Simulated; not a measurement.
**Sn2Ir: energies, forces and stress near the listed structure**

A set of self-consistent runs on Sn2Ir under swapped elements, distortions that keep the symmetry, to map its energy surface near the listed cell.

Program: an electronic-structure code. Level of theory: DFT PBE, scalar-relativistic, plane waves, PAW. These are calculated values, not measurements.

1 further run of the same task is left out (set aside as unsound or not needed).

### Step 1. Starting point

It takes space group Fm-3m (No. 225, cubic). Conventional cell: a = 6.338 Å, b = 6.338 Å, c = 6.338 Å, α = 90.00°, β = 90.00°, γ = 90.00°. Sn (site symmetry -43m) has 4 Ir at 2.74 Å as nearest neighbours. Around Ir (site symmetry m-3m) lie 8 Sn at 2.74 Å.

As a file:

```xyz
3
Lattice="0.0000 3.1690 3.1690 3.1690 0.0000 3.1690 3.1690 3.1690 0.0000" Properties=species:S:1:pos:R:3 pbc="T T T"
Sn    1.5845    1.5845    1.5845
Sn    4.7535    4.7535    4.7535
Ir    0.0000    0.0000    0.0000
```

The structure comes from the Crystallography Open Database.

### Step 2. Substitution of an element, cell strained: Ir → Ta, first probe

What differs from the listed cell: Ta takes all sites of Ir, and lengths are scaled by 1.042 as a first guess of the size; strain xx, yy, zz, yz, xz, xy = -4.0, -4.0, -4.0, +0.0, +0.0, +0.0 %.

File input.yaml:

```yaml
crystal:
  lattice:
    - [0.0, 3.1688075003, 3.1688075003]
    - [3.1688075003, 0.0, 3.1688075003]
    - [3.1688075003, 3.1688075003, 0.0]
  atoms:
    - { symbol: Sn, position: [0.25, 0.25, 0.25] }
    - { symbol: Sn, position: [0.75, 0.75, 0.75] }
    - { symbol: Ta, position: [0.0, 0.0, 0.0] }
basis:
  ecutwfc: 420
kpoints:
  mp_grid: { grid: [6, 6, 6] }
hamiltonian:
  xc: pbe
scf:
  occupations: { method: gaussian, width: 0.1 }
output:
  forces: true
  stress: true
  eigenvalues: true
```

Standard output (excerpt; [...] marks lines left out):

```text
Warning: RAYON_NUM_THREADS=1 ignored (pool sized by the plan → 1); use --threads N
[...]
Pseudopotentials: kind: paw
Pseudopotential: Sn, paw, valence charge 14, recommended cutoff 420 eV (normal), Sn.paw
Pseudopotential: Ta, paw, valence charge 13, recommended cutoff 420 eV (normal), Ta.paw
Functional definition: PBE
[...]
Crystal: 3 atoms, lattice volume = 63.638 Å³
Basis set: ecut = 420 eV, 1243 PW (Γ), exchange–correlation on 60×60×60 points (8 copies of the dense FFT grid, shifted against one another)
Bands: 25, of which v1, the nominal top of the filled ones, is band 21 counted from 1 (20 counted from 0)
Symmetry: 48 space group operations
Space group: Fm-3m (ITA 225), of the structure as read, at distance tolerance 4.0e-5 Å
k-points: 16 of 216
[...]
SCF iter   1: F=—  HF=-21978.081454 eV  |F-HF|=—  |Δ(HF+E_count)|=         —  Δρ=8.48e-3  dr2=7.87e-2  ethr=1.77e-3  ⟨swp⟩=5.8  Hψ=1787  notcnv=0
[...]
SCF iter   6: F=-21978.067347 eV  HF=-21978.067347 eV  |F-HF|=1.30e-8  |Δ(HF+E_count)|=   5.57e-7  Δρ=1.21e-5  dr2=6.02e-8  ethr=2.44e-10  ⟨swp⟩=4.9  Hψ=2095  notcnv=0
[...]
SCF converged after 6 iterations
Free energy (F): -21978.067347 eV
[...]
E sigma→0 (E₀):  -21978.057076 eV
Entropy (-TS):   -0.020542 eV (-6.847 meV/atom)
Fermi energy:    15.132550 eV
[...]
--- Forces (eV/Å), atoms counted from 1 ---
  atom   1  Sn    -0.00000000    -0.00000000     0.00000000
  atom   2  Sn    -0.00000000     0.00000000     0.00000000
  atom   3  Ta    -0.00000000     0.00000000     0.00000000
[...]
--- Stress (GPa, compression-positive) ---
       24.924771      -0.000000      -0.000000
        0.000000      24.924771      -0.000000
       -0.000000       0.000000      24.924771
  P = ⅓ Tr σ = 24.9248 GPa (249.248 kbar)
--- Band table (eV; the first three rows and the last of 16) ---
  k-point 0: bands = ["-52.5410", "-19.2262", "-19.2262", "-19.2262", "-6.4808", "-6.4808", "-6.3452", "-6.3452", "-6.3452", "-6.2134", "-6.2134", "-6.2134", "-6.0482", "-6.0482", "3.3400", "11.2423", "11.2423", "11.2423", "12.5257", "15.0461", "15.0461", "18.8008", "18.8008", "18.8008", "19.7536"]
[...]
```

Run time: 2.5 s. Hardware: 1 thread of an x86-64 CPU, shared host; peak memory 0.39 GiB.

### Step 3. One element swapped, cell strained: Ir → Ta

input.yaml: that of step 2 with these lines changed.

```diff
@@ -12,3 +12,3 @@
 kpoints:
-  mp_grid: { grid: [6, 6, 6] }
+  mp_grid: { grid: [12, 12, 12] }
 hamiltonian:
@@ -21 +21,2 @@
   eigenvalues: true
+  populations: true
```

Standard output (excerpt; [...] marks lines left out):

```text
Warning: RAYON_NUM_THREADS=1 ignored (pool sized by the plan → 1); use --threads N
[...]
[... 4 set-up lines as earlier in the session ...]
[...]
Crystal: 3 atoms, lattice volume = 63.638 Å³
Basis set: ecut = 420 eV, 1243 PW (Γ), exchange–correlation on 60×60×60 points (8 copies of the dense FFT grid, shifted against one another)
Bands: 25, of which v1, the nominal top of the filled ones, is band 21 counted from 1 (20 counted from 0)
[... 2 set-up lines as earlier in the session ...]
k-points: 72 of 1728
[...]
SCF iter   1: F=—  HF=-21978.081560 eV  |F-HF|=—  |Δ(HF+E_count)|=         —  Δρ=8.96e-3  dr2=9.92e-2  ethr=1.77e-3  ⟨swp⟩=5.9  Hψ=8226  notcnv=0
[...]
SCF iter   6: F=-21978.061665 eV  HF=-21978.061665 eV  |F-HF|=3.93e-10  |Δ(HF+E_count)|=   1.65e-8  Δρ=4.99e-6  dr2=1.36e-8  ethr=2.44e-10  ⟨swp⟩=6.9  Hψ=8279  notcnv=0
[...]
SCF converged after 6 iterations
Free energy (F): -21978.061665 eV
[...]
E sigma→0 (E₀):  -21978.053919 eV
Entropy (-TS):   -0.015492 eV (-5.164 meV/atom)
Fermi energy:    15.168187 eV
[...]
--- Forces (eV/Å), atoms counted from 1 ---
  atom   1  Sn     0.00000000    -0.00000000     0.00000000
  atom   2  Sn    -0.00000000     0.00000000     0.00000000
  atom   3  Ta    -0.00000000    -0.00000000    -0.00000000
[...]
--- Stress (GPa, compression-positive) ---
       24.469884      -0.000000       0.000000
       -0.000000      24.469884       0.000000
        0.000000      -0.000000      24.469884
  P = ⅓ Tr σ = 24.4699 GPa (244.699 kbar)
--- Band table (eV; the first three rows and the last of 72) ---
[... band rows left out ...]
[...]
--- Löwdin populations: 3 sites ---
  site symbol       q [e]
     0     Sn     13.8784
     1     Sn     13.8784
     2     Ta     13.1170
  spilling = 0.003081 (of n_electrons = 41.000000)
```

Run time: 7.5 s. Hardware: 1 thread of an x86-64 CPU, shared host; peak memory 0.44 GiB.

By site:

```tsv
atom	Löwdin electrons
Sn1	13.88
Sn2	13.88
Ta3	13.12
```

### Step 4. A distortion that keeps the symmetry

The change: strain xx, yy, zz, yz, xz, xy = +2.2, +2.2, +2.2, +0.0, +0.0, +0.0 %.

File input.yaml:

```yaml
crystal:
  lattice:
    - [0.0, 3.23817927, 3.23817927]
    - [3.23817927, 0.0, 3.23817927]
    - [3.23817927, 3.23817927, 0.0]
  atoms:
    - { symbol: Sn, position: [0.25, 0.25, 0.25] }
    - { symbol: Sn, position: [0.75, 0.75, 0.75] }
    - { symbol: Ir, position: [0.0, 0.0, 0.0] }
basis:
  ecutwfc: 420
kpoints:
  mp_grid: { grid: [12, 12, 12] }
hamiltonian:
  xc: pbe
scf:
  occupations: { method: gaussian, width: 0.1 }
output:
  forces: true
  stress: true
  eigenvalues: true
  populations: true
```

Standard output (excerpt; [...] marks lines left out):

```text
Warning: RAYON_NUM_THREADS=1 ignored (pool sized by the plan → 1); use --threads N
[...]
[... 2 set-up lines as earlier in the session ...]
Pseudopotential: Ir, paw, valence charge 17, recommended cutoff 420 eV (normal), Ir.paw
[... 1 set-up line as earlier in the session ...]
[...]
Crystal: 3 atoms, lattice volume = 67.910 Å³
Basis set: ecut = 420 eV, 1363 PW (Γ), exchange–correlation on 64×64×64 points (8 copies of the dense FFT grid, shifted against one another)
Bands: 27, of which v1, the nominal top of the filled ones, is band 23 counted from 1 (22 counted from 0)
[... 1 set-up line as earlier in the session ...]
Space group: Fm-3m (ITA 225), of the structure as read, at distance tolerance 4.1e-5 Å
k-points: 72 of 1728
[...]
SCF iter   1: F=—  HF=-23984.532445 eV  |F-HF|=—  |Δ(HF+E_count)|=         —  Δρ=4.11e-3  dr2=1.82e-2  ethr=1.77e-3  ⟨swp⟩=6.0  Hψ=8214  notcnv=0
[...]
SCF iter   6: F=-23984.530851 eV  HF=-23984.530851 eV  |F-HF|=6.68e-9  |Δ(HF+E_count)|=   9.12e-9  Δρ=3.19e-6  dr2=7.63e-9  ethr=1.02e-10  ⟨swp⟩=4.2  Hψ=7964  notcnv=0
[...]
SCF converged after 6 iterations
Free energy (F): -23984.530851 eV
[...]
E sigma→0 (E₀):  -23984.526579 eV
Entropy (-TS):   -0.008542 eV (-2.847 meV/atom)
Fermi energy:    13.574077 eV
[...]
--- Forces (eV/Å), atoms counted from 1 ---
  atom   1  Sn     0.00000000    -0.00000000     0.00000000
  atom   2  Sn     0.00000000    -0.00000000    -0.00000000
  atom   3  Ir    -0.00000000     0.00000000    -0.00000000
[...]
--- Stress (GPa, compression-positive) ---
       -1.990451       0.000000      -0.000000
        0.000000      -1.990451      -0.000000
        0.000000      -0.000000      -1.990451
  P = ⅓ Tr σ = -1.9905 GPa (-19.905 kbar)
--- Band table (eV; the first three rows and the last of 72) ---
[... band rows left out ...]
[...]
--- Löwdin populations: 3 sites ---
  site symbol       q [e]
     0     Sn     13.9077
     1     Sn     13.9077
     2     Ir     16.9605
  spilling = 0.004982 (of n_electrons = 45.000000)
```

It took 8.7 s on 1 thread of an x86-64 CPU, shared host; peak memory 0.46 GiB.

Site by site:

```tsv
atom	Löwdin electrons
Sn1	13.91
Sn2	13.91
Ir3	16.96
```

The Löwdin counts miss 0.22 of the 45 electrons, which the atomic orbitals do not span, so they are no charges.

### Step 5. Summary of results

```
step                                         case  energy (meV/atom)  pressure (GPa)  largest force (eV/Å)  gap on the mesh (eV)
   3  one element swapped, cell strained: Ir → Ta                n/a            24.5                  0.00                  0.00
   4         a distortion that keeps the symmetry               +0.0            -2.0                  0.00                  0.00
```

Energies are counted from step 4, with the smearing taken to zero. Other atoms or functionals have another zero of energy (n/a). A gap of 0.00 means none on the mesh at this level.

Spin-orbit coupling is left out for Ir, Ta.
